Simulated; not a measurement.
# Ti2O: altered inputs and their outcomes

This session on Ti2O sets out to alter the input in ways that users do by mistake, and trace each outcome to its cause.

Method: DFT PBEsol, scalar-relativistic, plane waves, PAW for the base; runs at other levels say so in their headings and inputs.

2 further runs of the same task are left out: 1 for a broken database entry, 1 set aside as unsound or not needed. Runs told in other sessions of the task aren't counted.

## Step 1: The system as given

Symmetry: P-3m1, No. 164, trigonal system. Conventional cell: a = 2.919 Å, b = 2.919 Å, c = 4.713 Å, α = 90.00°, β = 90.00°, γ = 120.00°. Ti (site symmetry 3m) has 3 O at 2.14 Å in its first shell of neighbours. O (site symmetry -3m) is surrounded by 6 Ti at 2.14 Å.

Coordinates:

```
Ti O
1.0
     2.91940    0.00000    0.00000
    -1.45970    2.52827    0.00000
     0.00000    0.00000    4.71300
Ti O
2 1
Direct
  0.66667 0.33333 0.27874
  0.33333 0.66667 0.72126
  0.00000 0.00000 0.00000
```

The structure comes from the Crystallography Open Database; it is used as listed.

## Step 2: The base input

Contents of input.yaml:

```yaml
crystal:
  lattice:
    - [2.9193980238, 0.0, 0.0]
    - [-1.4596990119, 2.5282728524, 0.0]
    - [0.0, 0.0, 4.713]
  atoms:
    - { symbol: Ti, position: [0.6666666667, 0.3333333333, 0.27874] }
    - { symbol: Ti, position: [0.3333333333, 0.6666666667, 0.72126] }
    - { symbol: O, position: [0.0, 0.0, 0.0] }
basis:
  ecutwfc: 420
kpoints:
  mp_grid: { grid: [18, 18, 10] }
hamiltonian:
  xc: pbesol
scf:
  occupations: { method: gaussian, width: 0.1 }
output:
  forces: true
  stress: true
  eigenvalues: true
  populations: true
```

Its results, from an earlier run: -1837.2409 eV/atom at zero smearing, pressure 4.43 GPa, largest force 1.329 eV/Å, no gap on the mesh, in 6 SCF cycles and 28 s.

The trials below also drop the population analysis, and some take a cap on SCF cycles, a coarser mesh or a wider smearing so that they end quickly.

## Step 3: Trial 1: the input is changed

input.yaml, as its differences from that of step 2:

```diff
@@ -10,3 +10,3 @@
 basis:
-  ecutwfc: 420
+  ecutwfc: 90
 kpoints:
@@ -17,2 +17,3 @@
   occupations: { method: gaussian, width: 0.1 }
+  max_iter: 71
 output:
@@ -21,2 +22 @@
   eigenvalues: true
-  populations: true
```

On the command line:

```bash
dft run input.yaml --threads 1 --pin off --max-ram 2560MiB --backend cpu --events-out ev --progress --plain --runs-dir out
```

The program printed:

```text
Warning: basis.ecutwfc = 90 eV is below the records' recommended 420 eV, and the density's cutoff is lower with it unless basis.ecutrho_ratio is high enough to keep the records' density cutoff: compare with a run at a higher cutoff
Warning: RAYON_NUM_THREADS=1 ignored (pool sized by the plan → 1); use --threads N
Engine: dft, x86_64-unknown-linux-gnu
Pseudopotentials: kind: paw
Pseudopotential: Ti, paw, valence charge 12, recommended cutoff 420 eV (normal), Ti.paw
Pseudopotential: O, paw, valence charge 6, recommended cutoff 420 eV (normal), O.paw
Functional definition: PBEsol
  exchange = pbesol_x
  correlation = pbesol_c
Crystal: 3 atoms, lattice volume = 34.787 Å³
Basis set: ecut = 90 eV, 67 PW (Γ), exchange–correlation on 20×20×30 points (8 copies of the dense FFT grid, shifted against one another)
Bands: 19, of which v1, the nominal top of the filled ones, is band 15 counted from 1 (14 counted from 0)
Symmetry: 12 space group operations
Space group: P-3m1 (ITA 164), of the structure as read, at distance tolerance 3.3e-5 Å
k-points: 330 of 3240
Non-local potential: Ti, projectors of the file, l = 0: 3, l = 1: 2, l = 2: 3, l = 3: 1
Non-local potential: O, projectors of the file, l = 0: 2, l = 1: 2, l = 2: 1
PAW form: soft (Blöchl's): semilocal exchange-correlation on the pseudo side does not see the compensation charge
PAW frozen core: Ti, regenerated for the run's functional, and the local potential with it (the file was generated under x = pbe(κ = 0.804, μ = 0.2195149727645171), c = pbe(β = 0.06672455060314922))
PAW frozen core: O, regenerated for the run's functional, and the local potential with it (the file was generated under x = pbe(κ = 0.804, μ = 0.2195149727645171), c = pbe(β = 0.06672455060314922))
PAW one-centre angular grid: Ti, 590 points (default); XC on 64 Gauss nodes
PAW one-centre angular grid: O, 110 points (default); XC on 64 Gauss nodes
Initial density: superposition of atomic densities (neutral atoms: chi_scale 0, normalization atom), corrected by the library's trained network
Initial wavefunctions: pseudopotential atomic-orbital guess
Functional: x = pbesol(κ = 0.804, μ = 0.12345679012345678), c = pbesol(β = 0.046)
SCF iter   1: F=—  HF=-5317.015026 eV  |F-HF|=—  |Δ(HF+E_count)|=         —  Δρ=7.22e-1  dr2=1.20e2  ethr=1.77e-3  ⟨swp⟩=1.0  Hψ=22286  notcnv=0
preconditioner: auto → none  [metal: Δε(μ)=0.014 eV  Ē_g=10.581 eV  σ=0.100 eV  W_gap=0.08  n_scr=8 (ndim 8)  ℏωp=23.5 eV  f_vac=0.000  D(μ)=0.33/eV (n_scr^D=0)  sad-step TF]
SCF iter   2: F=—  HF=-5262.540801 eV  |F-HF|=—  |Δ(HF+E_count)|=    5.45e1  Δρ=4.47e-1  dr2=4.76e1  ethr=1.77e-3  ⟨swp⟩=3.0  Hψ=16716  notcnv=0  defer=14
SCF iter   3: F=—  HF=-5227.777078 eV  |F-HF|=—  |Δ(HF+E_count)|=    3.48e1  Δρ=1.93e-2  dr2=7.33e-2  ethr=1.77e-3  ⟨swp⟩=4.3  Hψ=20165  notcnv=0  defer=7
SCF iter   4: F=—  HF=-5227.891701 eV  |F-HF|=—  |Δ(HF+E_count)|=   1.15e-1  Δρ=3.41e-3  dr2=1.12e-2  ethr=2.44e-4  ⟨swp⟩=2.2  Hψ=10532  notcnv=0  defer=4
SCF iter   5: F=—  HF=-5227.893984 eV  |F-HF|=—  |Δ(HF+E_count)|=   2.28e-3  Δρ=3.17e-3  dr2=1.46e-2  ethr=3.73e-5  ⟨swp⟩=2.1  Hψ=11949  notcnv=0  defer=4
SCF iter   6: F=—  HF=-5227.890488 eV  |F-HF|=—  |Δ(HF+E_count)|=   3.50e-3  Δρ=1.31e-3  dr2=2.40e-3  ethr=3.73e-5  ⟨swp⟩=1.9  Hψ=8336  notcnv=0  defer=5
SCF iter   7: F=—  HF=-5227.889834 eV  |F-HF|=—  |Δ(HF+E_count)|=   6.54e-4  Δρ=2.81e-4  dr2=1.15e-4  ethr=7.99e-6  ⟨swp⟩=2.1  Hψ=7927  notcnv=0  defer=5
SCF iter   8: F=—  HF=-5227.889804 eV  |F-HF|=—  |Δ(HF+E_count)|=   3.07e-5  Δρ=2.98e-5  dr2=1.26e-6  ethr=3.84e-7  ⟨swp⟩=2.3  Hψ=9360  notcnv=0  defer=5
SCF iter   9: F=—  HF=-5227.885522 eV  |F-HF|=—  |Δ(HF+E_count)|=   4.28e-3  Δρ=1.11e-4  dr2=3.42e-6  ethr=3.33e-10  ⟨swp⟩=7.5  Hψ=32475  notcnv=0
SCF iter  10: F=—  HF=-5227.885522 eV  |F-HF|=—  |Δ(HF+E_count)|=   6.45e-8  Δρ=1.09e-4  dr2=3.27e-6  ethr=4.19e-9  ⟨swp⟩=1.0  Hψ=6317  notcnv=0
SCF iter  11: F=—  HF=-5227.885522 eV  |F-HF|=—  |Δ(HF+E_count)|=   2.29e-7  Δρ=9.79e-5  dr2=2.66e-6  ethr=4.19e-9  ⟨swp⟩=1.0  Hψ=6261  notcnv=0
SCF iter  12: F=—  HF=-5227.885521 eV  |F-HF|=—  |Δ(HF+E_count)|=   8.11e-7  Δρ=4.13e-5  dr2=4.76e-7  ethr=4.19e-9  ⟨swp⟩=2.0  Hψ=7542  notcnv=0
SCF iter  13: F=-5227.885521 eV  HF=-5227.885521 eV  |F-HF|=3.68e-8  |Δ(HF+E_count)|=   1.54e-7  Δρ=1.43e-5  dr2=5.73e-8  ethr=3.33e-10  ⟨swp⟩=3.7  Hψ=15986  notcnv=0
SCF 1 converged in 13 iterations: F = -5227.885521 eV  dr2 = 5.73e-8
SCF converged after 13 iterations
Free energy (F): -5227.885521 eV
Harris-Foulkes:  -5227.885521 eV  (|F-HF|=3.68e-8)
Internal energy: -5227.877794 eV  (E = F + TS)
E sigma→0 (E₀):  -5227.881657 eV
Entropy (-TS):   -0.007727 eV (-2.576 meV/atom)
Fermi energy:    20.676494 eV
--- Per-component energies (eV) ---
  E_band       = -311.572787
  E_kinetic    = 762.272097
  E_local      = -1072.327052  (includes V_loc(G=0)·N_el)
  E_nonlocal   = -17.616848
  E_hartree    = 328.672455
  E_xc         = -303.736436
  E_vxc        = -387.017155  (∫ρ·V_xc dr)
  E_paw        = -2077.224339  (= ΣΔE_a)
  E_vpaw       = -254.354039  (= ΣTr[D̂ρ^β])
  E_aug_tail   = 0.124816  (compensation charges beyond the density's cutoff)
  E_ewald      = -2848.356544
  E_core_change = 0.314057  (= ΣΔE_core)
  E_smearing   = -0.007727  (= −TS)
  E_closure    = 0.000000  (closes the sum)
  Σ components = -5227.885521   (vs F -5227.885521, Δ=0.00e0)
--- Forces (eV/Å), atoms counted from 1 ---
  atom   1  Ti    -0.00000000     0.00000000   -10.21766388
  atom   2  Ti     0.00000000    -0.00000000    10.21766388
  atom   3  O      0.00000000    -0.00000000     0.00000000
  max |Σ_I F_I| component: 1.78e-15 eV/Å
--- Stress (GPa, compression-positive) ---
       34.984624       0.000000      -0.000000
        0.000000      34.984624      -0.000000
       -0.000000       0.000000     -11.626493
  P = ⅓ Tr σ = 19.4476 GPa (194.476 kbar)
--- Band table (eV; the first three rows and the last of 330) ---
  k-point 0: bands = ["-62.3744", "-61.8299", "-23.8461", "-20.0523", "-19.5889", "-19.5889", "-15.2383", "-15.2383", "-9.0604", "12.1270", "13.6633", "15.8730", "15.8730", "20.2288", "20.3409", "22.9957", "22.9957", "23.4728", "23.4728"]
  k-point 1: bands = ["-62.3710", "-61.8189", "-23.8035", "-20.0471", "-19.5690", "-19.5690", "-15.2224", "-15.2224", "-9.0515", "11.9560", "13.9399", "15.8808", "15.8808", "19.8151", "20.7378", "22.9507", "22.9507", "23.4792", "23.4792"]
  k-point 2: bands = ["-62.1252", "-61.4531", "-21.0189", "-18.9642", "-18.9642", "-15.1621", "-14.3816", "-14.3816", "-8.0836", "12.3190", "15.0455", "16.3021", "16.3021", "19.4713", "23.2801", "23.2801", "23.4160", "24.5766", "24.5766"]
  k-point 329: bands = ["-61.9389", "-61.9389", "-20.8568", "-18.8663", "-18.8663", "-16.9877", "-15.9202", "-15.9202", "-9.0460", "13.9243", "13.9243", "15.9297", "20.8235", "21.3659", "21.3659", "23.0647", "23.7954", "23.7954", "25.5328"]
```

It took 10 s on 1 thread of Intel Xeon at 2.50GHz (Skylake/Cascade Lake), shared host; peak memory 0.35 GiB.

Cause: The run ends without an error, yet its numbers are not those of the crystal and state that were meant. The fault is a cutoff far under the potentials' need. The plane waves can't represent the pseudo-wavefunctions. It gives an energy at zero smearing 94.61 eV per atom above the sound run's, a pressure of 19.4 GPa against 4.4 and a largest force of 10.22 eV/Å against 1.33. The cure is the recommended cutoff.

## Step 4: Trial 2: an altered input

input.yaml, as its differences from that of step 2:

```diff
@@ -17,2 +17,4 @@
   occupations: { method: gaussian, width: 0.1 }
+  max_iter: 12
+  convergence: { dr2_threshold: "1e-19 eV" }
 output:
@@ -21,2 +23 @@
   eigenvalues: true
-  populations: true
```

On the command line:

```bash
dft run input.yaml --threads 1 --pin off --max-ram 2560MiB --backend cpu --events-out ev --progress --plain --runs-dir out
```

The program printed:

```text
Warning: RAYON_NUM_THREADS=1 ignored (pool sized by the plan → 1); use --threads N
Engine: dft, x86_64-unknown-linux-gnu
Pseudopotentials: kind: paw
Pseudopotential: Ti, paw, valence charge 12, recommended cutoff 420 eV (normal), Ti.paw
Pseudopotential: O, paw, valence charge 6, recommended cutoff 420 eV (normal), O.paw
Functional definition: PBEsol
  exchange = pbesol_x
  correlation = pbesol_c
Crystal: 3 atoms, lattice volume = 34.787 Å³
Basis set: ecut = 420 eV, 687 PW (Γ), exchange–correlation on 40×40×64 points (8 copies of the dense FFT grid, shifted against one another)
Bands: 19, of which v1, the nominal top of the filled ones, is band 15 counted from 1 (14 counted from 0)
Symmetry: 12 space group operations
Space group: P-3m1 (ITA 164), of the structure as read, at distance tolerance 3.3e-5 Å
k-points: 330 of 3240
Non-local potential: Ti, projectors of the file, l = 0: 3, l = 1: 2, l = 2: 3, l = 3: 1
Non-local potential: O, projectors of the file, l = 0: 2, l = 1: 2, l = 2: 1
PAW form: soft (Blöchl's): semilocal exchange-correlation on the pseudo side does not see the compensation charge
PAW frozen core: Ti, regenerated for the run's functional, and the local potential with it (the file was generated under x = pbe(κ = 0.804, μ = 0.2195149727645171), c = pbe(β = 0.06672455060314922))
PAW frozen core: O, regenerated for the run's functional, and the local potential with it (the file was generated under x = pbe(κ = 0.804, μ = 0.2195149727645171), c = pbe(β = 0.06672455060314922))
PAW one-centre angular grid: Ti, 590 points (default); XC on 64 Gauss nodes
PAW one-centre angular grid: O, 110 points (default); XC on 64 Gauss nodes
Initial density: superposition of atomic densities (neutral atoms: chi_scale 0, normalization atom), corrected by the library's trained network
Initial wavefunctions: pseudopotential atomic-orbital guess
Functional: x = pbesol(κ = 0.804, μ = 0.12345679012345678), c = pbesol(β = 0.046)
SCF iter   1: F=—  HF=-5511.741651 eV  |F-HF|=—  |Δ(HF+E_count)|=         —  Δρ=1.38e-2  dr2=6.69e-2  ethr=1.77e-3  ⟨swp⟩=4.2  Hψ=23548  notcnv=0
preconditioner: auto → none  [metal: Δε(μ)=0.018 eV  Ē_g=8.079 eV  σ=0.100 eV  W_gap=0.10  n_scr=8 (ndim 8)  ℏωp=23.6 eV  f_vac=0.000  D(μ)=0.81/eV (n_scr^D=2)  sad-step TF]
SCF iter   2: F=—  HF=-5511.729710 eV  |F-HF|=—  |Δ(HF+E_count)|=   1.19e-2  Δρ=6.50e-3  dr2=2.15e-2  ethr=2.23e-4  ⟨swp⟩=2.0  Hψ=10190  notcnv=0
SCF iter   3: F=—  HF=-5511.725037 eV  |F-HF|=—  |Δ(HF+E_count)|=   4.67e-3  Δρ=1.50e-3  dr2=1.33e-3  ethr=7.18e-5  ⟨swp⟩=2.0  Hψ=8339  notcnv=0
SCF iter   4: F=—  HF=-5511.724701 eV  |F-HF|=—  |Δ(HF+E_count)|=   3.36e-4  Δρ=4.14e-4  dr2=4.93e-5  ethr=4.44e-6  ⟨swp⟩=2.0  Hψ=9816  notcnv=0
SCF iter   5: F=—  HF=-5511.724681 eV  |F-HF|=—  |Δ(HF+E_count)|=   2.00e-5  Δρ=1.36e-4  dr2=5.42e-6  ethr=1.64e-7  ⟨swp⟩=2.0  Hψ=9727  notcnv=0
SCF iter   6: F=—  HF=-5511.724680 eV  |F-HF|=—  |Δ(HF+E_count)|=   1.29e-6  Δρ=2.90e-5  dr2=8.24e-8  ethr=1.81e-8  ⟨swp⟩=3.0  Hψ=10747  notcnv=0
SCF iter   7: F=—  HF=-5511.724681 eV  |F-HF|=—  |Δ(HF+E_count)|=   1.19e-6  Δρ=5.35e-6  dr2=4.54e-9  ethr=2.75e-10  ⟨swp⟩=2.5  Hψ=9382  notcnv=0
SCF iter   8: F=—  HF=-5511.724681 eV  |F-HF|=—  |Δ(HF+E_count)|=   4.27e-9  Δρ=4.43e-7  dr2=2.29e-11  ethr=1.51e-11  ⟨swp⟩=2.5  Hψ=9108  notcnv=0
SCF iter   9: F=—  HF=-5511.724681 eV  |F-HF|=—  |Δ(HF+E_count)|=  1.00e-11  Δρ=8.32e-8  dr2=1.36e-12  ethr=7.63e-14 (applied; sched 1.00e-12)  ⟨swp⟩=2.8  Hψ=11495  notcnv=0
SCF iter  10: F=—  HF=-5511.724681 eV  |F-HF|=—  |Δ(HF+E_count)|=  1.82e-12  Δρ=1.00e-8  dr2=1.18e-14  ethr=1.00e-12  ⟨swp⟩=1.0  Hψ=17685  notcnv=0
SCF iter  11: F=—  HF=-5511.724681 eV  |F-HF|=—  |Δ(HF+E_count)|=  9.09e-13  Δρ=1.55e-9  dr2=5.02e-16  ethr=1.00e-12  ⟨swp⟩=1.0  Hψ=18912  notcnv=0
SCF iter  12: F=—  HF=-5511.724681 eV  |F-HF|=—  |Δ(HF+E_count)|=    0.00e0  Δρ=3.74e-10  dr2=3.75e-17  ethr=1.00e-12  ⟨swp⟩=1.0  Hψ=18922  notcnv=0
Error: did not converge after 12 iterations: dr2 = 3.75e-17 (threshold 1.00e-19), under the density mixer `msr1`, which `scf.mixing.algorithm: auto` chose by the deck's other keys (type `scf.mixing.algorithm: msr1` to keep it); raise `scf.max_iter`, which need not help a stalled SCF, or adjust the mixing (`scf.mixing`) or, under a smearing, its width (`scf.occupations.width`, in either direction: another width is another result); this SCF holds its density and magnetisation to the symmetry operations that it keeps, and cannot end on a state that breaks one of them: if the state sought breaks one, re-run with `crystal.symmetry.detect: false`, without `crystal.symmetry.time_reversal: true`, on a non-collinear deck whose state breaks time reversal, with `crystal.symmetry.time_reversal: false` beside it (there exact exchange or a DFT+U term alone can polarise the run; a magnetic state wants starting moments), where the deck allows it (that run may end on another state, and need not converge either); this run sums exchange and correlation on more points than the dense box has (`basis.xc_grid`), where a deck that converges on the dense box may not converge: try another level (where the key is left out runs that use forces, runs that use the stress, dielectric runs by a finite field, finite-displacement phonons, runs of phonons.displacement_patterns under a GGA or a meta-GGA, phonons by method: dfpt, dielectric runs by the response, runs on support functions, runs on PAW files under a meta-GGA or a hybrid on one, runs at kind: all_electron or under a hybrid on a GGA, runs under a text's formulas of a gradient, and runs on PAW files that evaluate rPW86 or Becke's exchange or LYP's correlation can take a finer level, which can go by the root key accuracy; a number is taken as typed), or, where it is served, `1`, the dense box, on which forces and the stress change with where the atoms sit on the grid; a lower level also moves a field's Born charges, by the response (dielectric, § Limitations, in the input reference) or by a finite field; under a meta-GGA, try another mixer (`scf.mixing.algorithm: anderson` or `broyden`); mind that the stability of the state on which such a run converges can go unchecked at the default of `scf.lower_state_search`; see `basis.xc_grid`, Limitations — the other mixer that `auto` picks from is left to try (`scf.mixing.algorithm: broyden`); it can need more iterations, either can converge an SCF that the other leaves open, and the two can end on different states; the input reference at `scf.mixing.algorithm` says more, and from which start to try it
```

It took 30 s on 1 thread of Intel Xeon at 2.50GHz (Skylake/Cascade Lake), shared host; peak memory 0.45 GiB.

Cause: The run ended without meeting its threshold. The fault is an SCF threshold too tight for the iterations allowed. The residual can't fall so far within the iterations allowed. The cure is the default threshold.

(Part 1 of 2 ends here.)
